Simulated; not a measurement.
# Ca4Au: a trial structure relaxed

Aim: relax a trial structure of Ca4Au and see where it ends.

Program: an electronic-structure code. Level of theory: DFT PBE, scalar-relativistic, plane waves, PAW. These are calculated values, not measurements.

### Step 1. Starting point

The structure is cubic, space group Im-3m (No. 229). Conventional cell: a = 6.170 Å, b = 6.170 Å, c = 6.170 Å, α = 90.00°, β = 90.00°, γ = 90.00°. Ca (site symmetry -3m) has 2 Au at 2.67 Å as nearest neighbours. Around Au (site symmetry m-3m) lie 8 Ca at 2.67 Å.

Structure file:

```cif
data_structure
_symmetry_space_group_name_H-M 'Im-3m'
_symmetry_Int_Tables_number 229
_cell_length_a 6.1697
_cell_length_b 6.1697
_cell_length_c 6.1697
_cell_angle_alpha 90.000
_cell_angle_beta 90.000
_cell_angle_gamma 90.000
_cell_volume 234.85
loop_
_atom_site_label
_atom_site_type_symbol
_atom_site_symmetry_multiplicity
_atom_site_Wyckoff_symbol
_atom_site_fract_x
_atom_site_fract_y
_atom_site_fract_z
_atom_site_occupancy
Ca1 Ca 8 c 0.25000 0.25000 0.75000 1
Au1 Au 2 a 0.00000 0.00000 0.00000 1
```

The cell is invented: species swapped into a database cell of Hg4Pt (Im-3m, No. 229), with Ca on the Hg sites and Au on the Pt sites. Lengths come from tabulated atomic sizes and are only a guess.

### Step 2. Probe: one point on a coarse mesh

input.yaml reads:

```yaml
crystal:
  lattice:
    - [-3.08483536, 3.08483536, 3.08483536]
    - [3.08483536, -3.08483536, 3.08483536]
    - [3.08483536, 3.08483536, -3.08483536]
  atoms:
    - { symbol: Ca, position: [0.0, 0.0, 0.5] }
    - { symbol: Ca, position: [0.5, 0.0, 0.0] }
    - { symbol: Ca, position: [0.0, 0.5, 0.0] }
    - { symbol: Ca, position: [0.5, 0.5, 0.5] }
    - { symbol: Au, position: [0.0, 0.0, 0.0] }
basis:
  ecutwfc: 420
kpoints:
  mp_grid: { grid: [4, 4, 4] }
hamiltonian:
  xc: pbe
scf:
  occupations: { method: gaussian, width: 0.1 }
  lower_state_search: "off"
output:
  forces: true
  stress: true
  eigenvalues: true
```

Launch:

```console
dft run input.yaml --threads 1 --pin off --max-ram 2560MiB --backend cpu --events-out ev --progress --plain --runs-dir out
```

Output, cut to the lines that bear on the results:

```text
Warning: RAYON_NUM_THREADS=1 ignored (pool sized by the plan → 1); use --threads N
[...]
Pseudopotentials: kind: paw
Pseudopotential: Ca, paw, valence charge 10, recommended cutoff 420 eV (normal), Ca.paw
Pseudopotential: Au, paw, valence charge 19, recommended cutoff 420 eV (normal), Au.paw
Functional definition: PBE
[...]
Crystal: 5 atoms, lattice volume = 117.424 Å³
Basis set: ecut = 420 eV, 2315 PW (Γ), exchange–correlation on 72×72×72 points (8 copies of the dense FFT grid, shifted against one another)
Bands: 36, of which v1, the nominal top of the filled ones, is band 30 counted from 1 (29 counted from 0)
Symmetry: 48 space group operations
Space group: Im-3m (ITA 229), of the structure as read, at distance tolerance 4.9e-5 Å
[...]
SCF converged after 6 iterations
Free energy (F): -20414.095026 eV
[...]
E sigma→0 (E₀):  -20414.090703 eV
Entropy (-TS):   -0.008647 eV (-1.729 meV/atom)
Fermi energy:    11.306716 eV
[...]
--- Forces (eV/Å), atoms counted from 1 ---
  atom   1  Ca     0.00000000     0.00000000    -0.00000000
  atom   2  Ca     0.00000000     0.00000000     0.00000000
  atom   3  Ca     0.00000000    -0.00000000    -0.00000000
  atom   4  Ca     0.00000000     0.00000000     0.00000000
  atom   5  Au    -0.00000000     0.00000000    -0.00000000
[...]
--- Stress (GPa, compression-positive) ---
       25.354922       0.000000       0.000000
       -0.000000      25.354922       0.000000
        0.000000      -0.000000      25.354922
  P = ⅓ Tr σ = 25.3549 GPa (253.549 kbar)
--- Band table (eV; the first three rows and the last of 8) ---
[...]
```

Wall time 1.6 s (1 thread of Arm Neoverse V2, shared host); peak memory 0.33 GiB.

The probe gives pressure 25.4 GPa, largest force 0.00 eV/Å, gap on this mesh none (metal). A guess like this is first relaxed loosely on the coarse mesh.

(Continued in part 2 of 3.)
